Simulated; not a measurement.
**AlGaH (quartet): one geometry, many settings at distance Al1–Ga2 = 2.844 Å**

Aim: run AlGaH (quartet) at one geometry under a spread of methods and options, and see what each costs and gives.

Computed with an electronic-structure code, Gaussian basis. Level: the settings change from run to run.

17 further runs of the same task are left out: 13 that didn't finish, 4 set aside as unsound or not needed.

### 1 What is computed

The geometry derives from a PBE0/def2-TZVP stationary point (not a proven minimum). One bond is set to the value named and the two fragments are kept rigid. No spin-orbit coupling is included. The filled d shell of Ga may be among the frozen orbitals whatever the setting's name suggests; the logs give the count.

3 atoms, charge 0, spin multiplicity 4.

Atoms are counted from 1 here; the program's logs count them from 0.

Bond lengths: Al1–H3 1.582 Å.

### 2 MP2 on ROHF/6-31G

in.yaml

```yaml
crystal:
  periodic: [false, false, false]
  atoms:
    - {symbol: Al, position_ang: [0.000000, 0.000000, 0.420700]}
    - {symbol: Ga, position_ang: [0.000000, 0.000000, -2.423300]}
    - {symbol: H, position_ang: [0.000000, 0.000000, 2.002600]}
basis:
  gaussian: {orbitals: 6-31G}
magnetization: {spin_polarized: false, initial_magnetization: 3}
correlation: {method: mp2, electrons: valence}
accuracy: high
```

Launch:

```sh
$ dft run in.yaml --threads 1 --pin off --events-out ev --progress --plain --max-ram 2393MiB
```

Log:

```text
Functional definition: HF
  name "HF"
  cite "Fock, Z. Phys. 61, 126 (1930) doi:10.1007/BF01340294"
  parent pbe
  exchange = exact_x
  correlation = 0
732 factors; integrals over basis functions are off by at most 1.2e-8 eV
mean field evaluation 1: about -58920.0936 eV, gradient 5.0e0 eV
mean field evaluation 2: about -58920.1267 eV, gradient 5.1e0 eV
mean field evaluation 4: about -58920.6835 eV, gradient 1.3e0 eV
mean field evaluation 8: about -58920.7144 eV, gradient 1.9e-1 eV
mean field evaluation 16: about -58920.7164 eV, gradient 1.6e-2 eV
mean field evaluation 32: about -58920.6939 eV, gradient 5.9e-1 eV
mean field evaluation 64: about -58919.8336 eV, gradient 8.0e-6 eV
mean field evaluation 96: about -58920.7354 eV, gradient 7.2e-2 eV
mean field evaluation 128: about -58920.7346 eV, gradient 4.4e-1 eV
mean field -58920.73565189 eV, -2165.2970972977 hartree, gradient 9.9e-8 eV, S^2 3.750000; 10 other end points of the search recorded, 0 dependent functions left out
mean field evaluation 160: about -58920.8551 eV, gradient 7.7e-3 eV
mean field evaluation 192: about -58920.0080 eV, gradient 3.8e-3 eV
mean field evaluation 224: about -58919.9742 eV, gradient 1.3e0 eV
14 core orbitals not correlated: weight in the atoms' cores, before any rotation towards them, 1.000 or more for the frozen orbitals, at most 0.000 for the correlated occupied ones
reference -58920.73565189 eV, -2165.2970972977 hartree; 10, 7 occupied and 20, 23 virtual orbitals, 732 factors
second order -5.99911230 eV of doubles, -0.05271499 eV of singles
Total energy: -58926.78747917 eV, -2165.5194978485 hartree
```

It took 3.8 s on 1 thread of Arm Neoverse V2, shared host.

### 3 HF/cc-pVDZ

in.yaml

```yaml
crystal:
  periodic: [false, false, false]
  atoms:
    - {symbol: Al, position_ang: [0.000000, 0.000000, 0.420700]}
    - {symbol: Ga, position_ang: [0.000000, 0.000000, -2.423300]}
    - {symbol: H, position_ang: [0.000000, 0.000000, 2.002600]}
basis:
  gaussian: {orbitals: cc-pVDZ}
magnetization: {spin_polarized: true, initial_magnetization: 3}
hamiltonian: {xc: hf}
accuracy: high
scf: {lower_state_search: full}
output: {forces: true, orbitals: {seedname: orbitals}}
```

The command is unchanged.

Log, cut to the lines that bear on the results:

```text
Functional definition: HF
  name "HF"
  cite "Fock, Z. Phys. 61, 126 (1930) doi:10.1007/BF01340294"
  parent pbe
[...]
961 factors; integrals over basis functions are off by at most 4.7e-9 eV
[...]
mean field -58929.75202237 eV, -2165.6284428014 hartree, gradient 2.0e-8 eV, S^2 3.778705; 9 other end points of the search recorded, 0 dependent functions left out
[...]
reference -58929.75202237 eV, -2165.6284428014 hartree; 24, 21 occupied and 26, 29 virtual orbitals, 961 factors
Total energy: -58929.75202237 eV, -2165.6284428014 hartree
Atom 0 at     0.000000     0.000000     0.420700 Å, force     0.000000    -0.000000    -1.492057 eV/Å
Atom 1 at     0.000000     0.000000    -2.423300 Å, force    -0.000000     0.000000     1.594854 eV/Å
Atom 2 at     0.000000     0.000000     2.002600 Å, force    -0.000000     0.000000    -0.102797 eV/Å
Dipole moment:     0.000000     0.000000    -0.395886 e Å
```

It took 6 s on 1 thread of Arm Neoverse V2, shared host.

From the report: ⟨S²⟩ of the determinant 3.779 (pure quartet: 3.75).

### 4 BCCD(T)/cc-pVDZ

Edit in.yaml of step 3 so:

```diff
@@ -9,5 +9,4 @@
 magnetization: {spin_polarized: true, initial_magnetization: 3}
-hamiltonian: {xc: hf}
-accuracy: high
-scf: {lower_state_search: full}
-output: {forces: true, orbitals: {seedname: orbitals}}
+hamiltonian: {xc: {name: PBE0}}
+correlation: {method: bccd_t, electrons: outside_noble_gas}
+scf: {lower_state_search: off}
```

The command is unchanged.

Log, cut to the lines that bear on the results:

```text
Functional definition: PBE0
  name "PBE0"
  cite "Adamo & Barone, J. Chem. Phys. 110, 6158 (1999) doi:10.1063/1.478522"
  cite "Perdew, Burke & Ernzerhof, Phys. Rev. Lett. 77, 3865 (1996) doi:10.1103/PhysRevLett.77.3865"
  parent pbe
[...]
548 factors; integrals over basis functions are off by at most 1.1e-3 eV
[...]
mean field -58977.20953920 eV, -2167.3724743771 hartree, gradient 5.2e-6 eV, S^2 3.755498; 0 other end points of the search recorded, 0 dependent functions left out
19 core orbitals not correlated: weight in the atoms' cores, before any rotation towards them, 0.999 or more for the frozen orbitals, at most 0.000 for the correlated occupied ones
reference -58929.30971731 eV, -2165.6121883906 hartree; 5, 2 occupied and 26, 29 virtual orbitals, 548 factors
second order -2.54754069 eV of doubles, -0.15585765 eV of singles
cycle   1  -3.13492924 eV  change   -4.3e-1 eV  update   7.5e-2
[...]
cycle  12  -3.33560160 eV  change    9.6e-7 eV  update   5.8e-6
perturbative correction -0.15575215 eV, -0.0057237859 hartree
Total energy: -58932.80107106 eV, -2165.7404932742 hartree
Checks for a lower state left out: stability, starts, cluster_reference, orbital_swaps, neighbouring_geometries, increment
```

It took 2.1 s on 1 thread of Arm Neoverse V2, shared host.

From the report: ⟨S²⟩ of the determinant 3.755 (pure quartet: 3.75); correlation -3.4914 eV; largest double amplitude 0.13.

### 5 CISDT/6-31G

in.yaml

```yaml
crystal:
  periodic: [false, false, false]
  atoms:
    - {symbol: Al, position_ang: [0.000000, 0.000000, 0.420700]}
    - {symbol: Ga, position_ang: [0.000000, 0.000000, -2.423300]}
    - {symbol: H, position_ang: [0.000000, 0.000000, 2.002600]}
basis:
  gaussian: {orbitals: 6-31G}
magnetization: {spin_polarized: false, initial_magnetization: 3}
correlation: {active_space: {ras: {orbitals: [2, 3, 20], electrons: 7, max_holes: 3, max_particles: 3}, fixed_orbitals: true}}
output: {forces: true}
```

Launched as before.

Log, cut to the lines that bear on the results:

```text
Functional definition: HF
  name "HF"
  cite "Fock, Z. Phys. 61, 126 (1930) doi:10.1007/BF01340294"
  parent pbe
[...]
420 factors; integrals over basis functions are off by at most 2.8e-4 eV
[...]
mean field -58920.73545718 eV, -2165.2970901424 hartree, gradient 1.7e-6 eV, S^2 3.750000; 12 other end points of the search recorded, 0 dependent functions left out
reference -58920.73545718 eV, -2165.2970901424 hartree; 24, 21 occupied and 20, 23 virtual orbitals, 420 factors
state -58923.01905746 eV, -2165.3810109047 hartree
[...]
Total energy: -58923.01905746 eV, -2165.3810109047 hartree
Atom 0 at     0.000000     0.000000     0.420700 Å, force     0.000000     0.000000    -1.999933 eV/Å
Atom 1 at     0.000000     0.000000    -2.423300 Å, force    -0.000000    -0.000000     1.444525 eV/Å
Atom 2 at     0.000000     0.000000     2.002600 Å, force    -0.000000    -0.000000     0.555408 eV/Å
Dipole moment:    -0.000000    -0.000000    -0.306773 e Å
```

It took 9 s on 1 thread of Arm Neoverse V2, shared host.

From the report: 84,857 determinants.

### 6 BCCD on UHF/6-31G

in.yaml

```yaml
crystal:
  periodic: [false, false, false]
  atoms:
    - {symbol: Al, position_ang: [0.000000, 0.000000, 0.420700]}
    - {symbol: Ga, position_ang: [0.000000, 0.000000, -2.423300]}
    - {symbol: H, position_ang: [0.000000, 0.000000, 2.002600]}
basis:
  gaussian: {orbitals: 6-31G, fitting: {mean_field: def2-universal-jkfit}, point_charges: [{charge: 0.50, position_ang: [3.454, 0.051, -0.248]}]}
magnetization: {spin_polarized: true, initial_magnetization: 3}
correlation: {method: bccd, electrons: outside_noble_gas}
output: {forces: true}
```

The command is unchanged.

Log, cut to the lines that bear on the results:

```text
Functional definition: HF
  name "HF"
  cite "Fock, Z. Phys. 61, 126 (1930) doi:10.1007/BF01340294"
  parent pbe
[...]
412 factors; integrals over basis functions are off by at most 9.5e-2 eV
[...]
mean field -58921.03760423 eV, -2165.3081938419 hartree, gradient 4.4e-6 eV, S^2 3.794365; 15 other end points of the search recorded, 0 dependent functions left out
determinant -58921.03760423 eV, -2165.3081938419 hartree, with singles and doubles -58923.12649944 eV, -2165.3849593249 hartree
determinant -58920.28116963 eV, -2165.2803953829 hartree, with singles and doubles -58921.87414141 eV, -2165.3389360160 hartree
determinant -58919.78190590 eV, -2165.2620477793 hartree, with singles and doubles -58921.36778188 eV, -2165.3203276464 hartree
determinant -58919.15876878 eV, -2165.2391479123 hartree, with singles and doubles -58920.96526206 eV, -2165.3055353160 hartree
[...]
determinant -58918.63007295 eV, -2165.2197186989 hartree, with singles and doubles -58920.75999529 eV, -2165.2979919014 hartree
19 core orbitals not correlated: weight in the atoms' cores, before any rotation towards them, 1.000 or more for the frozen orbitals, at most 0.000 for the correlated occupied ones
reference -58921.03760423 eV, -2165.3081938419 hartree; 5, 2 occupied and 20, 23 virtual orbitals, 412 factors
second order -1.30368636 eV of doubles, -0.00000000 eV of singles
cycle   1  -2.09909395 eV  change   -5.5e-2 eV  update   3.2e-2
[...]
cycle  22  -2.07815493 eV  change    3.0e-8 eV  update   5.0e-8
[...]
Total energy: -58923.11575916 eV, -2165.3845646269 hartree
Atom 0 at     0.000000     0.000000     0.420700 Å, force     0.083275     0.001230    -1.814618 eV/Å
Atom 1 at     0.000000     0.000000    -2.423300 Å, force     0.006746     0.000100     1.272514 eV/Å
Atom 2 at     0.000000     0.000000     2.002600 Å, force     0.011152     0.000165     0.522964 eV/Å
Dipole moment:    -0.279325    -0.004124    -0.493477 e Å
```

Wall time 6.5 s (1 thread of Arm Neoverse V2, shared host).

From the report: ⟨S²⟩ of the determinant 3.794 (pure quartet: 3.75); correlation -2.0782 eV; largest double amplitude 0.14.

### 7 BCCD on ROHF/aug-cc-pVDZ

in.yaml

```yaml
crystal:
  periodic: [false, false, false]
  atoms:
    - {symbol: Al, position_ang: [0.000000, 0.000000, 0.420700]}
    - {symbol: Ga, position_ang: [0.000000, 0.000000, -2.423300]}
    - {symbol: H, position_ang: [0.000000, 0.000000, 2.002600]}
basis:
  gaussian: {orbitals: aug-cc-pVDZ}
magnetization: {spin_polarized: false, initial_magnetization: 3}
correlation: {method: bccd, electrons: outside_noble_gas}
output: {forces: true}
```

Same command.

Log, cut to the lines that bear on the results:

```text
Functional definition: HF
  name "HF"
  cite "Fock, Z. Phys. 61, 126 (1930) doi:10.1007/BF01340294"
  parent pbe
[...]
766 factors; integrals over basis functions are off by at most 6.8e-4 eV
[...]
mean field -58929.73930356 eV, -2165.6279753940 hartree, gradient 1.5e-6 eV, S^2 3.750000; 6 other end points of the search recorded, 0 dependent functions left out
[...]
determinant -58929.73930356 eV, -2165.6279753940 hartree, with singles and doubles -58932.97617662 eV, -2165.7469282847 hartree
determinant -58928.56104405 eV, -2165.5846751556 hartree, with singles and doubles -58931.60729287 eV, -2165.6966227348 hartree
determinant -58927.53610954 eV, -2165.5470095069 hartree, with singles and doubles -58931.18079973 eV, -2165.6809494010 hartree
19 core orbitals not correlated: weight in the atoms' cores, before any rotation towards them, 1.000 or more for the frozen orbitals, at most 0.000 for the correlated occupied ones
reference -58929.73930356 eV, -2165.6279753940 hartree; 5, 2 occupied and 48, 51 virtual orbitals, 766 factors
second order -2.36385264 eV of doubles, -0.02853651 eV of singles
cycle   1  -3.23366710 eV  change   -8.4e-2 eV  update   3.1e-2
[...]
cycle  20  -3.22940330 eV  change   -1.0e-7 eV  update   1.6e-7
[...]
Total energy: -58932.96870687 eV, -2165.7466537765 hartree
Atom 0 at     0.000000     0.000000     0.420700 Å, force    -0.000000     0.000000    -1.655008 eV/Å
Atom 1 at     0.000000     0.000000    -2.423300 Å, force    -0.000000     0.000000     1.546948 eV/Å
Atom 2 at     0.000000     0.000000     2.002600 Å, force     0.000000    -0.000000     0.108060 eV/Å
Dipole moment:    -0.000000     0.000000    -0.225702 e Å
```

Run time: 16 s. Hardware: 1 thread of Arm Neoverse V2, shared host; peak memory 0.35 GiB.

From the report: correlation -3.2294 eV; largest double amplitude 0.10.

### 8 CISD/def2-SVPD

Edit in.yaml of step 7 so:

```diff
@@ -7,5 +7,5 @@
 basis:
-  gaussian: {orbitals: aug-cc-pVDZ}
+  gaussian: {orbitals: def2-SVPD}
 magnetization: {spin_polarized: false, initial_magnetization: 3}
-correlation: {method: bccd, electrons: outside_noble_gas}
+correlation: {active_space: {ras: {orbitals: [2, 3, 46], electrons: 7, max_holes: 2, max_particles: 2}, fixed_orbitals: true}}
 output: {forces: true}
```

Same command.

Log, cut to the lines that bear on the results:

```text
Functional definition: HF
  name "HF"
  cite "Fock, Z. Phys. 61, 126 (1930) doi:10.1007/BF01340294"
  parent pbe
[...]
652 factors; integrals over basis functions are off by at most 9.8e-4 eV
[...]
mean field -58921.60693980 eV, -2165.3291165380 hartree, gradient 1.3e-6 eV, S^2 3.750000; 6 other end points of the search recorded, 0 dependent functions left out
reference -58921.60693980 eV, -2165.3291165380 hartree; 24, 21 occupied and 46, 49 virtual orbitals, 652 factors
state -58924.68031586 eV, -2165.4420610250 hartree
[...]
Total energy: -58924.68031586 eV, -2165.4420610250 hartree
Atom 0 at     0.000000     0.000000     0.420700 Å, force     0.000000    -0.000000    -1.645735 eV/Å
Atom 1 at     0.000000     0.000000    -2.423300 Å, force    -0.000000     0.000000     1.668491 eV/Å
Atom 2 at     0.000000     0.000000     2.002600 Å, force    -0.000000     0.000000    -0.022756 eV/Å
Dipole moment:     0.000000    -0.000000    -0.205741 e Å
```

It took 9.5 s on 1 thread of Arm Neoverse V2, shared host; peak memory 0.32 GiB.

From the report: 31,085 determinants.

### 9 CCSD(T) on UHF/6-31G

in.yaml

```yaml
crystal:
  periodic: [false, false, false]
  atoms:
    - {symbol: Al, position_ang: [0.000000, 0.000000, 0.420700]}
    - {symbol: Ga, position_ang: [0.000000, 0.000000, -2.423300]}
    - {symbol: H, position_ang: [0.000000, 0.000000, 2.002600]}
basis:
  gaussian: {orbitals: 6-31G}
magnetization: {spin_polarized: true, initial_magnetization: 3}
correlation: {method: ccsd_t, electrons: outside_noble_gas}
accuracy: high
```

The command is unchanged.

Log, cut to the lines that bear on the results:

```text
Functional definition: HF
  name "HF"
  cite "Fock, Z. Phys. 61, 126 (1930) doi:10.1007/BF01340294"
  parent pbe
[...]
732 factors; integrals over basis functions are off by at most 1.2e-8 eV
[...]
mean field -58920.88141742 eV, -2165.3024540822 hartree, gradient 9.5e-8 eV, S^2 3.793495; 12 other end points of the search recorded, 0 dependent functions left out
determinant -58920.88141742 eV, -2165.3024540822 hartree, with singles and doubles -58922.99278608 eV, -2165.3800454495 hartree
determinant -58920.85513904 eV, -2165.3014883697 hartree, with singles and doubles -58922.99538129 eV, -2165.3801408216 hartree
determinant -58920.00797035 eV, -2165.2703554944 hartree, with singles and doubles -58921.59547237 eV, -2165.3286951178 hartree
determinant -58919.02357563 eV, -2165.2341796559 hartree, with singles and doubles -58920.86172804 eV, -2165.3017305109 hartree
determinant -58918.81342917 eV, -2165.2264569158 hartree, with singles and doubles -58921.30706901 eV, -2165.3180964897 hartree
determinant -58920.88141742 eV, -2165.3024540822 hartree, with singles and doubles -58922.99355226 eV, -2165.3800736061 hartree
determinant -58920.85513904 eV, -2165.3014883697 hartree, with singles and doubles -58922.99529327 eV, -2165.3801375870 hartree
19 core orbitals not correlated: weight in the atoms' cores, before any rotation towards them, 0.999 or more for the frozen orbitals, at most 0.000 for the correlated occupied ones
reference -58920.85513904 eV, -2165.3014883697 hartree; 5, 2 occupied and 20, 23 virtual orbitals, 732 factors
second order -1.43639157 eV of doubles, -0.00000000 eV of singles
cycle   1  -2.14015438 eV  change   -1.5e-7 eV  update   1.6e-6
[...]
cycle  16  -2.14015440 eV  change  -2.4e-10 eV  update  6.5e-10
perturbative correction -0.06605783 eV, -0.0024275805 hartree
Total energy: -58923.06135127 eV, -2165.3825651738 hartree
```

Run time: 7.5 s. Hardware: 1 thread of Arm Neoverse V2, shared host.

From the report: ⟨S²⟩ of the determinant 3.792 (pure quartet: 3.75); correlation -2.2062 eV; T1 0.032; largest double amplitude 0.16.

### 10 NEVPT2(7,7)/6-31G

in.yaml

```yaml
crystal:
  periodic: [false, false, false]
  atoms:
    - {symbol: Al, position_ang: [0.000000, 0.000000, 0.420700]}
    - {symbol: Ga, position_ang: [0.000000, 0.000000, -2.423300]}
    - {symbol: H, position_ang: [0.000000, 0.000000, 2.002600]}
basis:
  gaussian: {orbitals: 6-31G, point_charges: [{charge: -0.50, position_ang: [3.645, -0.149, 0.672]}]}
magnetization: {spin_polarized: false, initial_magnetization: 3}
correlation: {method: sc_nevpt2, electrons: valence, active_space: {window: {electrons: 7, orbitals: 7}}}
accuracy: high
```

The command is unchanged.

Log, cut to the lines that bear on the results:

```text
Functional definition: HF
  name "HF"
  cite "Fock, Z. Phys. 61, 126 (1930) doi:10.1007/BF01340294"
  parent pbe
[...]
732 factors; integrals over basis functions are off by at most 6.1e-9 eV
[...]
mean field -58920.85768379 eV, -2165.3015818876 hartree, gradient 3.2e-8 eV, S^2 3.750000; 8 other end points of the search recorded, 0 dependent functions left out
reference -58920.85768379 eV, -2165.3015818876 hartree; 24, 21 occupied and 20, 23 virtual orbitals, 732 factors
state -58921.78805808 eV, -2165.3357725119 hartree
state -58921.78805808 eV, -2165.3357725119 hartree; corrected -58927.14391381 eV, -2165.5325965798 hartree
state -58921.70131772 eV, -2165.3325848625 hartree
state -58921.70131772 eV, -2165.3325848625 hartree; corrected -58927.15669903 eV, -2165.5330664278 hartree
state -58921.70131772 eV, -2165.3325848625 hartree; corrected -58927.15669903 eV, -2165.5330664278 hartree
the orbitals are reached from a further start. From the first start the search ends at -58921.78796867 eV, -2165.3357692263 hartree
WARN: the results are in doubt because another end's mean lies 0.087 eV lower, and its corrected mean 0.013 eV higher
Total energy: -58927.15669903 eV, -2165.5330664278 hartree
In doubt: another end's mean lies 0.087 eV lower, and its corrected mean 0.013 eV higher
```

Run time: 8 s. Hardware: 1 thread of Arm Neoverse V2, shared host.

From the report: 441 determinants; active occupations 1.99, 1.93, 1.03, 0.96, 0.96, 0.06, 0.06. Mind the lines of doubt at the end of the log.

### 11 All runs side by side

Where basis and cores are those of an earlier FCI/6-31G run (-58923.1002 eV), and the state is the same kind, the miss against it is given. † marks a result that the program doubts.

| level | correlated | functions | energy (eV) | from FCI (meV) | time |
| --- | --- | --- | --- | --- | --- |
| MP2 on ROHF/6-31G | valence | 44 | -58926.7875 |  | 3.8 s |
| HF/cc-pVDZ |  | 50 | -58929.7520 |  | 6 s |
| BCCD(T)/cc-pVDZ (on PBE0 orbitals) | outside noble gas | 50 | -58932.8011 |  | 2.1 s |
| CISDT/6-31G | outside noble gas | 44 | -58923.0191 | 81.1 | 9 s |
| BCCD on UHF/6-31G (beside a point charge) | outside noble gas | 44 | -58923.1158 |  | 6.5 s |
| BCCD on ROHF/aug-cc-pVDZ | outside noble gas | 72 | -58932.9687 |  | 16 s |
| CISD/def2-SVPD | outside noble gas | 70 | -58924.6803 |  | 9.5 s |
| CCSD(T) on UHF/6-31G | outside noble gas | 44 | -58923.0614 | 38.8 | 7.5 s |
| NEVPT2(7,7)/6-31G (beside a point charge) † | valence | 44 | -58927.1567 |  | 8 s |

### 12 Results

| quantity | value |
| --- | --- |
| runs | 9 |
| quickest | BCCD(T)/cc-pVDZ (on PBE0 orbitals), 2.1 s |
| slowest | BCCD on ROHF/aug-cc-pVDZ, 16 s |

Total energies in different bases, with other cores or another treatment of relativity can't be set against each other. BCCD on ROHF/aug-cc-pVDZ took 7 times as long as BCCD(T)/cc-pVDZ (on PBE0 orbitals); the jobs differ in more than the method. Among the correlated runs with a miss given, it spans +39 to +81 meV.
